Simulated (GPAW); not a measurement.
# Sn3Se (Fm-3m) in GPAW: further runs

The runs below take Sn3Se through equation of state, band structure, with r2SCAN, PBE.

Program: GPAW 26.7.0. These are calculated values, not measurements. Logs are shortened: lines on timing, memory, paths and dates and some standing lists are left out, and cuts for length are marked. The log counts tension as positive stress, the text compression.

## 1. Starting point

The structure is cubic, space group Fm-3m (No. 225). The conventional cell has a = 7.466 Å, b = 7.466 Å, c = 7.466 Å, α = 90.00°, β = 90.00°, γ = 90.00°. Around Sn (site symmetry m-3m) lie 8 Sn at 3.23 Å. Sn (site symmetry -43m) has 4 Sn at 3.23 Å and 4 Se at 3.23 Å as nearest neighbours. Around Se (site symmetry m-3m) lie 8 Sn at 3.23 Å.

The cell comes from a database or a generator and needn't be the stable form of this composition.

## 2. Equation of state, r2SCAN

run.py reads:

```python
from ase import Atoms
from ase.eos import EquationOfState
from ase.io import Trajectory
from ase.units import GPa
from gpaw import GPAW, PW

atoms = Atoms(['Sn', 'Sn', 'Sn', 'Se'],
              cell=[[0.0, 3.733138, 3.733138],
                    [3.733138, 0.0, 3.733138],
                    [3.733138, 3.733138, 0.0]],
              scaled_positions=[[0.5, 0.5, 0.5],
                                [0.75, 0.75, 0.75],
                                [0.25, 0.25, 0.25],
                                [0.0, 0.0, 0.0]],
              pbc=True)

traj = Trajectory('eos.traj', 'w')
volumes, energies = [], []
for x in [0.94, 0.96, 0.98, 1.0, 1.02, 1.04, 1.06]:
    a = atoms.copy()
    a.set_cell(atoms.cell * x**(1 / 3), scale_atoms=True)
    calc = GPAW(mode=PW(600),
                xc='MGGA_X_R2SCAN+MGGA_C_R2SCAN',
                kpts={'size': (6, 6, 6), 'gamma': True},
                occupations={'name': 'fermi-dirac', 'width': 0.05},
                nbands=38,
                convergence={'density': 1e-05, 'energy': 1e-05},
                maxiter=150,
                txt=f'eos-{x:.2f}.txt')
    a.calc = calc
    energies.append(a.get_potential_energy(force_consistent=True))
    volumes.append(a.get_volume())
    p = -a.get_stress()[:3].mean() / GPa
    calc.write(f'eos-{x:.2f}.gpw')
    traj.write(a)
    print(f'{x:.2f} {volumes[-1]:10.4f} A^3 {energies[-1]:14.6f} eV {p:9.3f} GPa', flush=True)

v0, e0, B = EquationOfState(volumes, energies, eos='birchmurnaghan').fit()
print(f'V0 = {v0:.4f} A^3, E0 = {e0:.6f} eV, B0 = {B / GPa:.2f} GPa')
```

Potentials or basis: GPAW PAW data sets (gpaw-data 1.2.1), pw.

Started as:

```
$ OMP_NUM_THREADS=1 python run.py
```

The log of the run:

```text
__  _  _
 | _ |_)|_||  |
 |__||  | ||/\| - 26.7.0

Input parameters:
  mode=PW(ecut=600.0),
  convergence={'density': 1e-05, 'energy': 1e-05},
  kpts=MonkhorstPack(size=(6, 6, 6), gamma=True),
  maxiter=150,
  nbands=38,
  occupations=Occupations(name='fermi-dirac', width=0.05),
  xc=XC(name='MGGA_X_R2SCAN+MGGA_C_R2SCAN')

Diagonalizing LCAO Hamiltonian
Converting LCAO to pw mode

                        Sn

                  Sn

             Sn

       Se

Atoms  # Å, Bohr magnetons
|   | symbol |        x |        y |        z |    initial magnetic moments |
|---|--------|----------|----------|----------|-----------------------------|
| 0 |     Sn | 3.656930 | 3.656930 | 3.656930 | ( 0.0000,  0.0000,  0.0000) |
| 1 |     Sn | 5.485395 | 5.485395 | 5.485395 | ( 0.0000,  0.0000,  0.0000) |
| 2 |     Sn | 1.828465 | 1.828465 | 1.828465 | ( 0.0000,  0.0000,  0.0000) |
| 3 |     Se | 0.000000 | 0.000000 | 0.000000 | ( 0.0000,  0.0000,  0.0000) |

Unit cell  # Å
| periodic |        x |        y |        z |  lengths |    angles |
|----------|----------|----------|----------|----------|-----------|
|      yes | 0.000000 | 3.656930 | 3.656930 | 5.171680 | 60.000000 |
|      yes | 3.656930 | 0.000000 | 3.656930 | 5.171680 | 60.000000 |
|      yes | 3.656930 | 3.656930 | 0.000000 | 5.171680 | 60.000000 |

Number of symmetries: 48
Symmetry operations  # r_c * U_cc + t_c -> r_c
|    | kind |            matrix            |
|----|------|------------------------------|
|  0 |  σ   |  1, 0, 0,  1, 0,-1,  1,-1, 0 |
|  1 |  C2  |  1, 0, 0,  1,-1, 0,  1, 0,-1 |
|  2 |  E   |  1, 0, 0,  0, 1, 0,  0, 0, 1 |
|  3 |  σ   |  1, 0, 0,  0, 0, 1,  0, 1, 0 |
|  4 |  C4  |  1, 0,-1,  1, 0, 0,  1,-1, 0 |
|  5 |  S6  |  1, 0,-1,  1,-1, 0,  1, 0, 0 |
|  6 |  σ   |  1, 0,-1,  0, 1,-1,  0, 0,-1 |
|  7 |  C3  |  1, 0,-1,  0, 0,-1,  0, 1,-1 |
|  8 |  S6  |  1,-1, 0,  1, 0, 0,  1, 0,-1 |
|  9 |  C4  |  1,-1, 0,  1, 0,-1,  1, 0, 0 |
| 10 |  C3  |  1,-1, 0,  0,-1, 1,  0,-1, 0 |
| 11 |  σ   |  1,-1, 0,  0,-1, 0,  0,-1, 1 |
| 12 |  σ   |  0, 1, 0,  1, 0, 0,  0, 0, 1 |
| 13 |  C4  |  0, 1, 0,  0, 1,-1, -1, 1, 0 |
| 14 |  C3  |  0, 1, 0,  0, 0, 1,  1, 0, 0 |
| 15 |  S6  |  0, 1, 0, -1, 1, 0,  0, 1,-1 |
| 16 |  C2  |  0, 1,-1,  1, 0,-1,  0, 0,-1 |
| 17 |  σ   |  0, 1,-1,  0, 1, 0, -1, 1, 0 |
| 18 |  S4  |  0, 1,-1,  0, 0,-1,  1, 0,-1 |
| 19 |  C4  |  0, 1,-1, -1, 1, 0,  0, 1, 0 |
| 20 |  C3  |  0, 0, 1,  1, 0, 0,  0, 1, 0 |
| 21 |  σ   |  0, 0, 1,  0, 1, 0,  1, 0, 0 |
| 22 |  S6  |  0, 0, 1,  0,-1, 1, -1, 0, 1 |
| 23 |  C4  |  0, 0, 1, -1, 0, 1,  0,-1, 1 |
| 24 |  S4  |  0, 0,-1,  1, 0,-1,  0, 1,-1 |
| 25 |  C3  |  0, 0,-1,  0, 1,-1,  1, 0,-1 |
| 26 |  C2  |  0, 0,-1,  0,-1, 0, -1, 0, 0 |
| 27 |  S6  |  0, 0,-1, -1, 0, 0,  0,-1, 0 |
| 28 |  S4  |  0,-1, 1,  1,-1, 0,  0,-1, 0 |
| 29 |  C4  |  0,-1, 1,  0, 0, 1, -1, 0, 1 |
| 30 |  C2  |  0,-1, 1,  0,-1, 0,  1,-1, 0 |
| 31 |  σ   |  0,-1, 1, -1, 0, 1,  0, 0, 1 |
| 32 |  C3  |  0,-1, 0,  1,-1, 0,  0,-1, 1 |
| 33 |  S6  |  0,-1, 0,  0, 0,-1, -1, 0, 0 |
| 34 |  S4  |  0,-1, 0,  0,-1, 1,  1,-1, 0 |
| 35 |  C2  |  0,-1, 0, -1, 0, 0,  0, 0,-1 |
| 36 |  C2  | -1, 1, 0,  0, 1, 0,  0, 1,-1 |
| 37 |  S6  | -1, 1, 0,  0, 1,-1,  0, 1, 0 |
| 38 |  S4  | -1, 1, 0, -1, 0, 1, -1, 0, 0 |
| 39 |  C3  | -1, 1, 0, -1, 0, 0, -1, 0, 1 |
| 40 |  S6  | -1, 0, 1,  0, 0, 1,  0,-1, 1 |
| 41 |  C2  | -1, 0, 1,  0,-1, 1,  0, 0, 1 |
| 42 |  C3  | -1, 0, 1, -1, 1, 0, -1, 0, 0 |
| 43 |  S4  | -1, 0, 1, -1, 0, 0, -1, 1, 0 |
| 44 |  C2  | -1, 0, 0,  0, 0,-1,  0,-1, 0 |
| 45 |  i   | -1, 0, 0,  0,-1, 0,  0, 0,-1 |
| 46 |  σ   | -1, 0, 0, -1, 1, 0, -1, 0, 1 |
| 47 |  C2  | -1, 0, 0, -1, 0, 1, -1, 1, 0 |

BZ-sampling:
  Number of BZ points: 216
  Number of IBZ points: 16

  Monkhorst-Pack size: [6, 6, 6]
  Monkhorst-Pack shift: [0.08333333333333333, 0.08333333333333333, 0.08333333333333333]

K-points  # in reciprocal-cell coordinates
|     |                                coordinates |     weight |
|-----|--------------------------------------------|------------|
|   0 | (  0.00000000,   0.00000000,   0.00000000) | 0.00462963 |
|   1 | (  0.16666667,   0.16666667,   0.00000000) | 0.02777778 |
|   2 | (  0.16666667,   0.16666667,   0.16666667) | 0.03703704 |
|   3 | (  0.33333333,   0.16666667,   0.16666667) | 0.05555556 |
|   4 | (  0.33333333,   0.33333333,  -0.33333333) | 0.05555556 |
|   5 | (  0.33333333,   0.33333333,   0.00000000) | 0.02777778 |
|   6 | (  0.33333333,   0.33333333,   0.16666667) | 0.11111111 |
|   7 | (  0.33333333,   0.33333333,   0.33333333) | 0.03703704 |
|   8 | (  0.50000000,   0.33333333,  -0.33333333) | 0.11111111 |
|   9 | (  0.50000000,   0.33333333,  -0.16666667) | 0.05555556 |
| ... |                                            |            |
|  15 | (  0.50000000,   0.50000000,   0.50000000) | 0.01851852 |

Plane wave coefficients: 3287
Cutoff: 600.0 eV

Spin-components: 1 (collinear spins)
Bands:           38
Projectors:      23
Spin-degeneracy: 2
Datatype:        complex128

Parallelization:
  kpt:    1
  domain: 1
  band:   1

Density:
  Valence electrons: 48.0
  Components: 1
  Grid points: [30 30 30]
  Charge: 0.0  # |e|

Potential:
  Grid points: [30 30 30]

species:
  Sn:
    name:    Tin
    Z:       50.0
    valence: 14
    core:    36
    charge:  0.0  # [|e|]
    compensation charges:
      type: gauss
      rc: 0.38  # [Å]
      lmax: 2
    cutoffs:
      filter: 2.23  # [Å]
      core: 2.35  # [Å]
    projectors
    | kind |    occ | energy [eV] | rcut [Å] |
    |------|--------|-------------|----------|
    |   5s |  2.000 |     -10.538 |    1.201 |
    |   5p |  2.000 |      -3.696 |    1.270 |
    |   4d | 10.000 |     -25.845 |    1.185 |
    |    s |        |      16.674 |    1.201 |
    |    p |        |      23.515 |    1.270 |
    |    d |        |       1.367 |    1.185 |

    Using partial waves for Sn as LCAO basis

  Se:
    name:    Selenium
    Z:       34.0
    valence: 6
    core:    28
    charge:  0.0  # [|e|]
    compensation charges:
      type: gauss
      rc: 0.27  # [Å]
      lmax: 2
    cutoffs:
      filter: 1.77  # [Å]
      core: 2.67  # [Å]
    projectors
    | kind |    occ | energy [eV] | rcut [Å] |
    |------|--------|-------------|----------|
    |   4s |  2.000 |     -17.277 |    0.847 |
    |   4p |  4.000 |      -6.512 |    1.005 |
    |    s |        |       9.935 |    0.847 |
    |    p |        |      20.699 |    1.005 |
    |    d |        |       0.000 |    0.847 |

    Using partial waves for Se as LCAO basis

Reference energy: -570135.612052  # eV

eigensolver:
  PPCG
  Converge bands: occupied
  niter=2

density mixing:
  MSR1-Mixer
  Pratt-step length: 0.05
  Maximum mixing coefficient: 0.75
  Old densities: 10
  SVD Regularization: 0.005
  Good broyden scale: 1.0
  Trust region scale: 1.0
  Backstep threshold: 4.0
  History deletion threshold: 6.0
  Fourier metric: weight=20.0, sigma=0.015

occupation numbers:
  Fermi-Dirac:
    width: 0.0500  # eV

poisson solver:
  ecut: 4800.0  # eV

xc functional:
  name: MGGA_X_R2SCAN+MGGA_C_R2SCAN with 2 nearest neighbor stencil

convergence criteria:
- Maximum integral of absolute [dens]ity change: 1e-05 electrons / valence electron
- Maximum [total energy] change in last 3 cyles: 1e-05 eV / valence electron
- Maximum integral of absolute [eigenst]ate change: 4e-08 eV^2 / valence electron
maximum number of iterations: 150

SCF iterations
|iter     | |      energy | eigst |  dens |
|---------|-|-------------|-------|-------|
|iter:   1| |  -73.670208 | +0.29 |       |
|iter:   2| |  -68.163497 | -1.06 | -1.59 |
|iter:   3| |-1442769.786878 | +5.58 | -1.55 |
|iter:   4| |  -29.390742 | +2.06 | +1.81 |
|iter:   5| |  -66.759266 | +0.95 | -0.81 |
|iter:   6| |  -68.196372 | -0.89 | -1.83 |
|iter:   7| |  -68.159722 | -2.74 | -1.90 |
|iter:   8| |  -68.139823 | -3.82 | -2.08 |
|iter:   9| |  -68.128576 | -3.98 | -2.27 |
|iter:  10| |  -68.127718 | -4.37 | -2.51 |
|iter:  11| |  -68.127939 | -4.38 | -2.70 |
|iter:  12| |  -68.127920c| -5.79 | -3.16 |
|iter:  13| |  -68.127958c| -6.30 | -3.43 |
|iter:  14| |  -68.127935c| -6.89 | -3.76 |
|iter:  15| |  -68.127931c| -7.67c| -4.28 |
|iter:  16| |  -68.127931c| -8.11c| -5.09c|

Converged in 16 steps
Energy contributions relative to reference atoms: (reference = -570135.612052)

Energy contributions:
  Kinetic:          34.027380
  Coulomb:         -30.321427
  Zero:             -0.437290
  External:          0.000000
  Xc:              -71.383857
  Entropy:          -0.025473
  Spinorbit:         0.000000
  ----------------------------
  Free energy:     -68.140667
  Extrapolated:    -68.127931

dipole moment: (-26.898415, -26.898415, -26.898415)  # |e|*Ang

Fermi level: 7.632
Eigenvalues  # (at kpt = [0.000, 0.000, 0.000])
| band index |      eig [eV] | occ [0-2] |
|------------|---------------|-----------|
|          0 |       -14.738 |     2.000 |
|        ... |               |           |
|         20 |         4.434 |     2.000 |
|         21 |         5.286 |     2.000 |
|         22 |         6.196 |     2.000 |
|         23 |         6.196 |     2.000 |
|         24 |         6.196 |     2.000 |
|         25 |         6.927 |     2.000 |
[... 8 lines left out ...]
|         34 |        21.015 |     0.000 |
|         35 |        21.031 |     0.000 |
|        ... |               |           |
|         37 |        22.007 |     0.000 |

No gap
No difference between direct/indirect transitions

Stress tensor  # eV/Ang^3
|         x |         y |         z |
|-----------|-----------|-----------|
| -0.012868 | -0.000000 |  0.000000 |
| -0.000000 | -0.012868 |  0.000000 |
|  0.000000 |  0.000000 | -0.012868 |

# Writing to eos-0.94.gpw (mode='')
```

Wall time 19 min (1 thread of Arm Neoverse V2, shared host); peak memory 1.1 GiB.

Results:

* Equilibrium volume: 25.32 Å³/atom (rough: see the caveat)
* Bulk modulus: 55 GPa (rough)

Energy against volume, from the lowest point:
```csv
volume (Å³/atom),energy (meV/atom)
24.452,5.30
24.973,0.64
25.493,0.00
26.013,2.90
26.533,8.88
27.054,17.68
27.574,28.89
```

Caveat: the PAW data sets were made with another functional, which shifts forces and pressure a little.

(Part 1 of 2 ends here.)
